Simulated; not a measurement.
# Hf2S: tests of the settings, part 2 of 4

The task, for Hf2S: relax the cell with several choices of dispersion correction.

DFT r2SCAN, scalar-relativistic, plane waves, PAW for the base; runs at other levels say so in their headings and inputs. Earlier steps stand in the parts before. Steps at another level of theory say so in their titles or inputs.

### Step 4. Relaxation, dispersion correction: D3(BJ)+ATM

input.yaml reads:

```yaml
crystal:
  lattice:
    - [3.3742737662, 0.0, 0.0]
    - [-1.6871368831, 2.9222068008, 0.0]
    - [0.0, 0.0, 11.71740703]
  atoms:
    - { symbol: Hf, position: [0.6666666667, 0.3333333333, 0.89981164] }
    - { symbol: Hf, position: [0.3333333333, 0.6666666667, 0.39981164] }
    - { symbol: Hf, position: [0.6666666667, 0.3333333333, 0.60018836] }
    - { symbol: Hf, position: [0.3333333333, 0.6666666667, 0.10018836] }
    - { symbol: S, position: [0.0, 0.0, 0.75] }
    - { symbol: S, position: [0.0, 0.0, 0.25] }
basis:
  ecutwfc: 500
kpoints:
  mp_grid: { grid: [12, 12, 4] }
hamiltonian:
  xc: r2scan
  dispersion: d3bjatm
scf:
  occupations: { method: gaussian, width: 0.1 }
output:
  forces: true
  stress: true
  eigenvalues: true
relax:
  adjacent_minimum: "off"
  f_tol: 0.01
  max_steps: 60
  cell: { stress_tol: 0.05 }
```

Launch:

```
dft run input.yaml --threads 1 --pin off --max-ram 2560MiB --backend cpu --events-out ev --progress --plain --runs-dir out
```

What it wrote:

```text
Warning: RAYON_NUM_THREADS=1 ignored (pool sized by the plan → 1); use --threads N
Engine: dft, aarch64-unknown-linux-gnu
Pseudopotentials: kind: paw
Pseudopotential: Hf, paw, valence charge 26, recommended cutoff 500 eV (meta_gga), Hf.paw
Pseudopotential: S, paw, valence charge 6, recommended cutoff 500 eV (meta_gga), S.paw
Functional definition: r2SCAN
  parameter k0 = 0.174
  parameter k1 = 0.065
  parameter a1 = 4.9479
  exchange = r2scan_x(k0 = k0, k1 = k1, a1 = a1)
  correlation = r2scan_c
Crystal: 6 atoms, lattice volume = 115.537 Å³
Basis set: ecut = 500 eV, 2923 PW (Γ), exchange–correlation on 100×100×360 points (64 copies of the dense FFT grid, shifted against one another)
Bands: 70, of which v1, the nominal top of the filled ones, is band 58 counted from 1 (57 counted from 0)
Symmetry: 24 space group operations
Space group: P63/mmc (ITA 194), of the structure as read, at distance tolerance 4.9e-5 Å
k-points: 57 of 576
Non-local potential: Hf, projectors of the file, l = 0: 3, l = 1: 2, l = 2: 2, l = 3: 3
Non-local potential: S, projectors of the file, l = 0: 2, l = 1: 2, l = 2: 2
PAW form: soft (Blöchl's): semilocal exchange-correlation on the pseudo side does not see the compensation charge
PAW frozen core: Hf, regenerated for the run's functional (the file was generated under x = pbe(κ = 0.804, μ = 0.2195149727645171), c = pbe(β = 0.06672455060314922))
PAW frozen core: S, regenerated for the run's functional (the file was generated under x = pbe(κ = 0.804, μ = 0.2195149727645171), c = pbe(β = 0.06672455060314922))
PAW one-centre angular grid: Hf, 974 points (default); XC on 160 Gauss nodes
PAW one-centre angular grid: S, 302 points (default); XC on 160 Gauss nodes
Initial density: superposition of atomic densities (neutral atoms: chi_scale 0, normalization atom), corrected by the library's trained network
Initial wavefunctions: pseudopotential atomic-orbital guess
Functional: x = r2scan, c = r2scan; τ floored in thin density (d = 2e-4 eV/Å³)
SCF iter   1: F=—  HF=-64751.904623 eV  |F-HF|=—  |Δ(HF+E_count)|=         —  Δρ=9.13e-3  dr2=1.14e-1  dr2_τ=1.14e-1  ethr=1.77e-3  ⟨swp⟩=5.1  Hψ=12961  notcnv=0  defer=12
preconditioner: auto → Kerker (q_TF=auto, 2.730 Å⁻¹)  [metal: Δε(μ)=0.008 eV  Ē_g=17.995 eV  σ=0.100 eV  W_gap=0.05  n_scr=52 (ndim 8)  ℏωp=35.9 eV  f_vac=0.000  D(μ)=2.72/eV (n_scr^D=6)]
SCF iter   2: F=—  HF=-64751.994516 eV  |F-HF|=—  |Δ(HF+E_count)|=   8.99e-2  Δρ=5.39e-3  dr2=5.03e-2  dr2_τ=4.28e-3  ethr=9.80e-5  ⟨swp⟩=2.0  Hψ=8307  notcnv=0  defer=300
SCF iter   3: F=—  HF=-64751.993054 eV  |F-HF|=—  |Δ(HF+E_count)|=   1.46e-3  Δρ=4.09e-3  dr2=3.42e-2  dr2_τ=7.08e-4  ethr=4.33e-5  ⟨swp⟩=2.0  Hψ=5286  notcnv=0  defer=300
SCF iter   4: F=—  HF=-64751.993891 eV  |F-HF|=—  |Δ(HF+E_count)|=   8.37e-4  Δρ=9.65e-4  dr2=4.70e-3  dr2_τ=9.06e-5  ethr=2.94e-5  ⟨swp⟩=2.0  Hψ=6084  notcnv=0  defer=300
SCF iter   5: F=—  HF=-64751.993492 eV  |F-HF|=—  |Δ(HF+E_count)|=   3.99e-4  Δρ=3.62e-4  dr2=6.74e-4  dr2_τ=7.38e-6  ethr=4.05e-6  ⟨swp⟩=2.0  Hψ=4351  notcnv=0  defer=300
SCF iter   6: F=—  HF=-64751.993430 eV  |F-HF|=—  |Δ(HF+E_count)|=   6.26e-5  Δρ=9.85e-5  dr2=1.88e-5  dr2_τ=3.57e-7  ethr=5.81e-7  ⟨swp⟩=2.0  Hψ=6085  notcnv=0  defer=300
SCF iter   7: F=—  HF=-64751.993440 eV  |F-HF|=—  |Δ(HF+E_count)|=   9.90e-6  Δρ=2.91e-5  dr2=1.20e-6  dr2_τ=2.76e-8  ethr=1.62e-8  ⟨swp⟩=2.0  Hψ=6692  notcnv=0  defer=300
SCF iter   8: F=-64751.993440 eV  HF=-64751.993440 eV  |F-HF|=1.20e-8  |Δ(HF+E_count)|=   7.66e-7  Δρ=8.23e-6  dr2=9.90e-8  dr2_τ=3.81e-9  ethr=8.62e-11  ⟨swp⟩=8.2  Hψ=21012  notcnv=0
SCF 1 converged in 8 iterations: F = -64751.993440 eV  dr2 = 9.90e-8
relax step   1: F+E_penalty+E_count = -64751.99344037 eV  Δ(F+E_penalty+E_count) = +0.000e0 eV  max|allowed force component| = 1.085e-2 eV/Å  Δτ_max = 0.0000 Å  P = -0.353 GPa  Ω = 115.537 Å³  (8 SCF iters, dr2 threshold 1.00e-7 eV, accepted)
Crystal: 6 atoms, lattice volume = 114.323 Å³
Basis set: ecut = 500 eV, 2899 PW (Γ), exchange–correlation on 100×100×360 points (64 copies of the dense FFT grid, shifted against one another)
Initial density: handed on by an earlier stage of this run
Initial wavefunctions: those handed on with the density
iter 1 solved again at ethr=6.00e-6 eV; its pass at ethr=3.10e-3 eV (dr2=6.96e-3 eV) is discarded
SCF iter   1: F=—  HF=-64751.974094 eV  |F-HF|=—  |Δ(HF+E_count)|=         —  Δρ=1.20e-3  dr2=6.41e-3  dr2_τ=1.74e-2  ethr=6.00e-6  ⟨swp⟩=2.1  Hψ=17196  notcnv=0
preconditioner: auto → Kerker (q_TF=auto, 2.735 Å⁻¹)  [metal: Δε(μ)=0.005 eV  Ē_g=17.778 eV  σ=0.100 eV  W_gap=0.03  n_scr=52 (ndim 8)  ℏωp=36.1 eV  f_vac=0.000  D(μ)=2.78/eV (n_scr^D=6)]
SCF iter   2: F=—  HF=-64751.990340 eV  |F-HF|=—  |Δ(HF+E_count)|=   1.62e-2  Δρ=7.26e-4  dr2=2.89e-3  dr2_τ=2.42e-5  ethr=5.53e-6  ⟨swp⟩=2.0  Hψ=7268  notcnv=0
SCF iter   3: F=—  HF=-64751.989807 eV  |F-HF|=—  |Δ(HF+E_count)|=   5.33e-4  Δρ=2.74e-4  dr2=3.96e-4  dr2_τ=2.04e-5  ethr=2.49e-6  ⟨swp⟩=2.0  Hψ=4548  notcnv=0
SCF iter   4: F=—  HF=-64751.989759 eV  |F-HF|=—  |Δ(HF+E_count)|=   4.85e-5  Δρ=1.97e-4  dr2=7.23e-5  dr2_τ=5.64e-6  ethr=3.41e-7  ⟨swp⟩=2.0  Hψ=6272  notcnv=0
SCF iter   5: F=—  HF=-64751.989748 eV  |F-HF|=—  |Δ(HF+E_count)|=   1.06e-5  Δρ=1.12e-4  dr2=1.54e-5  dr2_τ=1.01e-6  ethr=6.23e-8  ⟨swp⟩=2.0  Hψ=6269  notcnv=0
SCF iter   6: F=—  HF=-64751.989751 eV  |F-HF|=—  |Δ(HF+E_count)|=   3.12e-6  Δρ=2.94e-5  dr2=1.12e-6  dr2_τ=6.78e-8  ethr=1.33e-8  ⟨swp⟩=2.0  Hψ=7050  notcnv=0
SCF iter   7: F=-64751.989752 eV  HF=-64751.989752 eV  |F-HF|=2.78e-8  |Δ(HF+E_count)|=   5.86e-7  Δρ=1.09e-5  dr2=1.75e-7  dr2_τ=2.27e-9  ethr=3.76e-10  ⟨swp⟩=5.9  Hψ=16851  notcnv=0
SCF 2 converged in 7 iterations: F = -64751.989752 eV  dr2 = 1.75e-7
relax step   2: F+E_penalty+E_count = -64751.98975181 eV  Δ(F+E_penalty+E_count) = +3.689e-3 eV  max|allowed force component| = 5.843e-2 eV/Å  Δτ_max = 0.0047 Å  P = +1.085 GPa  Ω = 114.323 Å³  energy of the carried Pulay correction = +1.467e-4 eV  (7 SCF iters, dr2 threshold 4.37e-7 eV, rejected (line search))
Crystal: 6 atoms, lattice volume = 115.271 Å³
iter 1 solved again at ethr=4.54e-6 eV; its pass at ethr=3.10e-3 eV (dr2=5.27e-3 eV) is discarded
SCF iter   1: F=—  HF=-64751.983652 eV  |F-HF|=—  |Δ(HF+E_count)|=         —  Δρ=1.01e-3  dr2=4.89e-3  dr2_τ=1.27e-2  ethr=4.54e-6  ⟨swp⟩=2.0  Hψ=17126  notcnv=0
preconditioner: auto → Kerker (q_TF=auto, 2.731 Å⁻¹)  [metal: Δε(μ)=0.001 eV  Ē_g=17.785 eV  σ=0.100 eV  W_gap=0.01  n_scr=52 (ndim 8)  ℏωp=35.9 eV  f_vac=0.000  D(μ)=2.78/eV (n_scr^D=6)]
SCF iter   2: F=—  HF=-64751.994264 eV  |F-HF|=—  |Δ(HF+E_count)|=   1.06e-2  Δρ=6.13e-4  dr2=2.10e-3  dr2_τ=1.49e-5  ethr=4.22e-6  ⟨swp⟩=2.0  Hψ=7235  notcnv=0
SCF iter   3: F=—  HF=-64751.993891 eV  |F-HF|=—  |Δ(HF+E_count)|=   3.73e-4  Δρ=2.26e-4  dr2=2.90e-4  dr2_τ=1.14e-5  ethr=1.81e-6  ⟨swp⟩=2.0  Hψ=4542  notcnv=0
SCF iter   4: F=—  HF=-64751.993845 eV  |F-HF|=—  |Δ(HF+E_count)|=   4.52e-5  Δρ=1.63e-4  dr2=5.58e-5  dr2_τ=3.69e-6  ethr=2.50e-7  ⟨swp⟩=2.0  Hψ=6271  notcnv=0
SCF iter   5: F=—  HF=-64751.993836 eV  |F-HF|=—  |Δ(HF+E_count)|=   9.57e-6  Δρ=9.05e-5  dr2=9.83e-6  dr2_τ=7.11e-7  ethr=4.81e-8  ⟨swp⟩=2.0  Hψ=6270  notcnv=0
SCF iter   6: F=—  HF=-64751.993856 eV  |F-HF|=—  |Δ(HF+E_count)|=   1.98e-5  Δρ=2.30e-5  dr2=6.95e-7  dr2_τ=3.82e-8  ethr=8.47e-9  ⟨swp⟩=2.0  Hψ=7193  notcnv=0
SCF iter   7: F=—  HF=-64751.993856 eV  |F-HF|=—  |Δ(HF+E_count)|=   3.70e-7  Δρ=8.45e-6  dr2=1.03e-7  dr2_τ=1.07e-9  ethr=6.00e-10  ⟨swp⟩=2.0  Hψ=7295  notcnv=0
SCF iter   8: F=—  HF=-64751.993856 eV  |F-HF|=—  |Δ(HF+E_count)|=   2.81e-8  Δρ=2.13e-6  dr2=5.67e-9  dr2_τ=5.47e-10  ethr=8.92e-11  ⟨swp⟩=2.0  Hψ=6385  notcnv=0
SCF iter   9: F=—  HF=-64751.993856 eV  |F-HF|=—  |Δ(HF+E_count)|=   2.08e-9  Δρ=5.38e-7  dr2=3.74e-10  dr2_τ=4.12e-11  ethr=4.89e-12  ⟨swp⟩=2.0  Hψ=7298  notcnv=0
SCF iter  10: F=-64751.993856 eV  HF=-64751.993856 eV  |F-HF|=7.28e-12  |Δ(HF+E_count)|=  1.09e-10  Δρ=1.83e-7  dr2=3.37e-11  dr2_τ=2.01e-12  ethr=1.00e-12  ⟨swp⟩=5.8  Hψ=17183  notcnv=0
SCF 3 converged in 10 iterations: F = -64751.993856 eV  dr2 = 3.37e-11
relax step   3: F+E_penalty+E_count = -64751.99385601 eV  Δ(F+E_penalty+E_count) = -4.156e-4 eV  max|allowed force component| = 8.717e-3 eV/Å  Δτ_max = 0.0002 Å  P = -0.055 GPa  Ω = 115.271 Å³  energy of the carried Pulay correction = +3.201e-5 eV  (10 SCF iters, accepted)
Crystal: 6 atoms, lattice volume = 115.222 Å³
iter 1 solved again at ethr=6.41e-9 eV; its pass at ethr=3.10e-3 eV (dr2=7.43e-6 eV) is discarded
SCF iter   1: F=—  HF=-64751.993828 eV  |F-HF|=—  |Δ(HF+E_count)|=         —  Δρ=8.83e-5  dr2=7.25e-6  dr2_τ=1.01e-4  ethr=6.41e-9  ⟨swp⟩=2.3  Hψ=16693  notcnv=0
preconditioner: auto → Kerker (q_TF=auto, 2.731 Å⁻¹)  [metal: Δε(μ)=0.004 eV  Ē_g=17.781 eV  σ=0.100 eV  W_gap=0.02  n_scr=52 (ndim 8)  ℏωp=36.0 eV  f_vac=0.000  D(μ)=2.72/eV (n_scr^D=6)]
SCF iter   2: F=—  HF=-64751.993888 eV  |F-HF|=—  |Δ(HF+E_count)|=   6.04e-5  Δρ=3.99e-5  dr2=1.41e-6  dr2_τ=1.41e-7  ethr=6.25e-9  ⟨swp⟩=2.0  Hψ=7300  notcnv=0
SCF iter   3: F=—  HF=-64751.993888 eV  |F-HF|=—  |Δ(HF+E_count)|=   1.01e-8  Δρ=1.57e-5  dr2=3.62e-7  dr2_τ=1.10e-8  ethr=1.21e-9  ⟨swp⟩=2.0  Hψ=4332  notcnv=0
SCF iter   4: F=—  HF=-64751.993888 eV  |F-HF|=—  |Δ(HF+E_count)|=   1.06e-8  Δρ=5.66e-6  dr2=4.21e-8  dr2_τ=3.97e-9  ethr=3.12e-10  ⟨swp⟩=2.9  Hψ=7201  notcnv=0
SCF iter   5: F=-64751.993888 eV  HF=-64751.993888 eV  |F-HF|=3.37e-9  |Δ(HF+E_count)|=   3.21e-9  Δρ=3.42e-6  dr2=1.13e-8  dr2_τ=8.57e-10  ethr=2.49e-11  ⟨swp⟩=4.7  Hψ=14460  notcnv=0
SCF 4 converged in 5 iterations: F = -64751.993888 eV  dr2 = 1.13e-8
relax step   4: F+E_penalty+E_count = -64751.99388828 eV  Δ(F+E_penalty+E_count) = -3.228e-5 eV  max|allowed force component| = 4.444e-3 eV/Å  Δτ_max = 0.0005 Å  P = +0.014 GPa  Ω = 115.222 Å³  energy of the carried Pulay correction = +3.793e-5 eV  (5 SCF iters, dr2 threshold 2.89e-8 eV, accepted)
Initial wavefunctions: pseudopotential atomic-orbital guess (no wavefunctions were taken with the density)
iter 1 solved again at ethr=8.20e-8 eV; its pass at ethr=3.10e-3 eV (dr2=9.52e-5 eV) is discarded
SCF iter   1: F=—  HF=-64751.993858 eV  |F-HF|=—  |Δ(HF+E_count)|=         —  Δρ=3.93e-6  dr2=1.06e-8  dr2_τ=6.11e-9  ethr=8.20e-8  ⟨swp⟩=3.4  Hψ=24237  notcnv=0
eigensolver tolerance schedule: the retry pair's looser diagonalisation over-reported the residual by 8970.59 of it (diagonalisation noise at 0.31 of the residual, at the tolerance the schedule requests for it); recorded, not acted on — ethr = c·dr2/N_el stays at c = 1.0e-1
preconditioner: auto → Kerker (q_TF=auto, 2.731 Å⁻¹)  [metal: Δε(μ)=0.004 eV  Ē_g=17.782 eV  σ=0.100 eV  W_gap=0.02  n_scr=52 (ndim 8)  ℏωp=36.0 eV  f_vac=0.000  D(μ)=2.71/eV (n_scr^D=6)]
SCF iter   2: F=—  HF=-64751.993849 eV  |F-HF|=—  |Δ(HF+E_count)|=   8.58e-6  Δρ=2.77e-6  dr2=7.22e-9  dr2_τ=8.74e-10  ethr=9.14e-12  ⟨swp⟩=3.0  Hψ=10196  notcnv=0
SCF iter   3: F=—  HF=-64751.993849 eV  |F-HF|=—  |Δ(HF+E_count)|=   2.14e-9  Δρ=1.81e-6  dr2=3.85e-9  dr2_τ=2.53e-10  ethr=6.23e-12  ⟨swp⟩=2.0  Hψ=5582  notcnv=0
SCF iter   4: F=—  HF=-64751.993849 eV  |F-HF|=—  |Δ(HF+E_count)|=   2.52e-9  Δρ=4.56e-7  dr2=1.33e-10  dr2_τ=3.87e-11  ethr=3.32e-12  ⟨swp⟩=2.0  Hψ=6434  notcnv=0
SCF iter   5: F=-64751.993849 eV  HF=-64751.993849 eV  |F-HF|=4.37e-11  |Δ(HF+E_count)|=  1.46e-10  Δρ=1.24e-7  dr2=2.40e-11  dr2_τ=3.12e-12  ethr=1.00e-12  ⟨swp⟩=4.4  Hψ=14582  notcnv=0
SCF 5 converged in 5 iterations: F = -64751.993849 eV  dr2 = 2.40e-11
relax step   5: F+E_penalty+E_count = -64751.99384919 eV  Δ(F+E_penalty+E_count) = +3.909e-5 eV  max|allowed force component| = 4.426e-3 eV/Å  Δτ_max = 0.0000 Å  P = +0.014 GPa  Ω = 115.222 Å³  stress off target by 2.77e-2 GPa  SCF on the basis re-selected at this cell (its energy is not comparable with the rows above)  (5 SCF iters)
basis re-selected at this cell: Δ(F+E_penalty+E_count) = +3.909e-5 eV, ΔP = -0.000 GPa vs the last step (what re-selecting the basis moved, of the pressure what is left beyond the Pulay correction that the steps carried, after the strain that the cell walked since its last selection, with what the two solves' SCF thresholds leave and, on support functions, any second-order correction that the steps lacked; it is no measure of the basis error at this ecutwfc). This SCF's stress stands 2.77e-2 GPa from its target on what of the cell is left free (relax.cell.stress_tol is 5.00e-2 GPa) and its largest allowed force component is 4.43e-3 eV/Å (relax.f_tol is 1.00e-2 eV/Å): within both
SCF converged after 5 iterations
Free energy (F): -64751.993849 eV
Harris-Foulkes:  -64751.993849 eV  (|F-HF|=4.37e-11)
Internal energy: -64751.980286 eV  (E = F + TS)
E sigma→0 (E₀):  -64751.987068 eV
Entropy (-TS):   -0.013563 eV (-2.260 meV/atom)
Fermi energy:    18.646586 eV
--- Per-component energies (eV) ---
  E_band       = 17.126357
  E_kinetic    = 1914.127966
  E_local      = -22240.641489  (includes V_loc(G=0)·N_el)
  E_nonlocal   = -4939.425592
  E_hartree    = 10452.243000
  E_xc         = -1319.965643
  E_vxc        = -1365.425957  (∫ρ·V_xc dr)
  E_paw        = -29025.901557  (= ΣΔE_a)
  E_vpaw       = 5678.031538  (= ΣTr[D̂ρ^β])
  E_aug_tail   = -0.000002  (compensation charges beyond the density's cutoff)
  E_vtau       = 65.974325  (kinetic-family band-sum trace: ∫τ·v_τ [+ j·A + Jᵃ·Aᵃ] dr)
  E_ewald      = -19592.386527
  E_disp       = -1.096996  (pairwise vdW)
  E_core_change = 1.066554  (= ΣΔE_core)
  E_smearing   = -0.013563  (= −TS)
  E_closure    = -0.000000  (closes the sum)
  Σ components = -64751.993849   (vs F -64751.993849, Δ=0.00e0)
--- Forces (eV/Å), atoms counted from 1 ---
  atom   1  Hf     0.00000000    -0.00000000    -0.00442647
  atom   2  Hf    -0.00000000     0.00000000    -0.00442647
  atom   3  Hf     0.00000000    -0.00000000     0.00442647
  atom   4  Hf    -0.00000000     0.00000000     0.00442647
  atom   5  S      0.00000000     0.00000000    -0.00000000
  atom   6  S      0.00000000    -0.00000000     0.00000000
  max |Σ_I F_I| component: 4.63e-18 eV/Å
--- Stress (GPa, compression-positive) ---
        0.007275       0.000000       0.000000
       -0.000000       0.007275       0.000000
        0.000000       0.000000       0.027748
  P = ⅓ Tr σ = 0.0141 GPa (0.141 kbar)
--- Band table (eV; the first three rows and the last of 57) ---
  k-point 0: bands = ["-45.5259", "-45.5228", "-45.4745", "-45.4713", "-13.9285", "-13.8088", "-13.4517", "-13.3762", "-13.3762", "-13.3667", "-13.3667", "-13.3203", "-13.2719", "-13.2719", "-13.2622", "-13.2622", "2.2527", "2.3746", "6.0354", "6.0423", "6.0423", "6.0477", "6.0557", "6.0557", "6.0565", "6.0565", "6.0623", "6.0623", "6.0657", "6.0687", "6.0750", "6.0862", "6.0877", "6.0877", "6.0888", "6.0896", "6.0913", "6.0913", "6.0970", "6.0970", "6.1026", "6.1026", "6.1314", "6.1315", "6.1354", "6.1355", "10.2306", "11.2070", "13.6667", "14.7865", "14.7865", "14.9706", "14.9706", "15.3539", "16.6939", "18.2838", "18.6253", "19.0516", "19.0516", "19.1550", "19.1550", "19.4593", "19.4593", "20.6504", "20.6504", "21.2671", "21.4613", "21.4613", "22.0252", "22.0252"]
  k-point 1: bands = ["-45.5255", "-45.5233", "-45.4740", "-45.4718", "-13.9144", "-13.8313", "-13.4275", "-13.3749", "-13.3749", "-13.3682", "-13.3682", "-13.3362", "-13.2704", "-13.2704", "-13.2635", "-13.2635", "2.2702", "2.3563", "6.0366", "6.0438", "6.0438", "6.0449", "6.0525", "6.0525", "6.0580", "6.0580", "6.0615", "6.0615", "6.0666", "6.0700", "6.0749", "6.0833", "6.0900", "6.0901", "6.0901", "6.0910", "6.0921", "6.0921", "6.0966", "6.0966", "6.1010", "6.1010", "6.1314", "6.1315", "6.1354", "6.1355", "10.3413", "11.0129", "13.9387", "14.8119", "14.8119", "14.9419", "14.9419", "15.0953", "16.8575", "17.7660", "18.9945", "18.9945", "19.0935", "19.0935", "19.2468", "19.7157", "19.7157", "20.7141", "20.7141", "20.8214", "21.1426", "21.1426", "21.7976", "21.7976"]
  k-point 2: bands = ["-45.5244", "-45.5244", "-45.4729", "-45.4729", "-13.8767", "-13.8767", "-13.3780", "-13.3780", "-13.3717", "-13.3717", "-13.3717", "-13.3717", "-13.2668", "-13.2668", "-13.2668", "-13.2668", "2.3128", "2.3128", "6.0400", "6.0400", "6.0476", "6.0476", "6.0476", "6.0476", "6.0598", "6.0598", "6.0598", "6.0598", "6.0687", "6.0687", "6.0785", "6.0785", "6.0914", "6.0914", "6.0932", "6.0932", "6.0932", "6.0932", "6.0972", "6.0972", "6.0972", "6.0972", "6.1314", "6.1314", "6.1354", "6.1354", "10.6404", "10.6404", "14.5243", "14.5243", "14.8752", "14.8752", "14.8752", "14.8752", "17.2403", "17.2403", "19.0012", "19.0012", "19.0012", "19.0012", "20.0554", "20.0554", "20.2518", "20.2518", "20.2518", "20.2518", "21.3519", "21.3519", "21.3519", "21.3519"]
  k-point 56: bands = ["-45.4784", "-45.4784", "-45.4754", "-45.4754", "-13.7514", "-13.7514", "-13.7141", "-13.7141", "-13.6865", "-13.6865", "-13.4837", "-13.4837", "-13.4101", "-13.4101", "-13.3652", "-13.3652", "3.5727", "3.5727", "6.0524", "6.0524", "6.0625", "6.0625", "6.0635", "6.0635", "6.0663", "6.0663", "6.0738", "6.0738", "6.0761", "6.0761", "6.0810", "6.0810", "6.0828", "6.0828", "6.0872", "6.0872", "6.0959", "6.0959", "6.0974", "6.0974", "6.1182", "6.1182", "6.1184", "6.1184", "6.1385", "6.1385", "11.7027", "11.7027", "11.8729", "11.8729", "12.5612", "12.5612", "16.6776", "16.6776", "17.1354", "17.1354", "17.5777", "17.5777", "18.8315", "18.8315", "20.9358", "20.9358", "21.5278", "21.5278", "22.0051", "22.0051", "22.7669", "22.7669", "22.9305", "22.9305"]
--- Relaxed structure (4 steps of the walk, 3 accepted, 1 SCFs on fresh bases) ---
  F+E_penalty+E_count = -64751.99384919 eV   max|allowed force component| = 4.426e-3 eV/Å   (the final SCF, on the basis selected at the relaxed cell)
  cell:  # Å, volume = 115.2223 Å³
    - [3.3696991194974504, -1.3898736083617727e-36, -4.447595546757673e-35]
    - [-1.6848495597487252, 2.918245040594847, -6.650002735591775e-36]
    - [-1.5444593692625444e-34, -1.1583445269469084e-34, 11.71719541211275]
  atoms:
    - { symbol: Hf, position: [0.6666666666666666, 0.3333333333333333, 0.8997925569146399] }
    - { symbol: Hf, position: [0.3333333333333333, 0.6666666666666666, 0.39979255691463994] }
    - { symbol: Hf, position: [0.6666666666666666, 0.3333333333333333, 0.60020744308536] }
    - { symbol: Hf, position: [0.3333333333333333, 0.6666666666666666, 0.10020744308536007] }
    - { symbol: S, position: [3.2284884490594732e-34, 6.224521261983895e-35, 0.75] }
    - { symbol: S, position: [-1.2906256057735695e-34, -8.055262809626219e-35, 0.25] }
```

Run time: 5.4 min. Hardware: 1 thread of Arm Neoverse V1, shared host; peak memory 0.87 GiB.

Relaxation path:

| step | energy from step 1 (eV/cell) | largest force component (eV/Å) | pressure (GPa) | volume (Å³) |
| --- | --- | --- | --- | --- |
| 1 | 0.0000 | 0.0108 | -0.35 | 115.54 |
| 2 | 0.0037 | 0.0584 | 1.08 | 114.32 |
| 3 | -0.0004 | 0.0087 | -0.06 | 115.27 |
| 4 | -0.0004 | 0.0044 | 0.01 | 115.22 |
| 5 | -0.0004 | 0.0044 | 0.01 | 115.22 |

Step 1 is the start. Step 5 repeats the geometry before it on a plane-wave basis chosen anew for that cell, so its energy need not be comparable with the rows above. Step 2 was tried and not accepted.

|  | before | after | change |
| --- | --- | --- | --- |
| a (Å) | 3.374 | 3.370 | -0.1 % |
| b (Å) | 3.374 | 3.370 | -0.1 % |
| c (Å) | 11.717 | 11.717 | 0.0 % |
| volume (Å³/atom) | 19.26 | 19.20 | -0.3 % |
| shortest distance (Å) | 2.622 | 2.620 | -0.1 % |
| space group (0.01 Å) | P6_3/mmc | P6_3/mmc | same |

Forces and stress were held to the start's 24 operations: a distortion of lower symmetry was not tested.

Result: -10791.9978 eV/atom at zero smearing, volume 19.20 Å³/atom and no gap on the mesh.

[end of part 2 of 4]
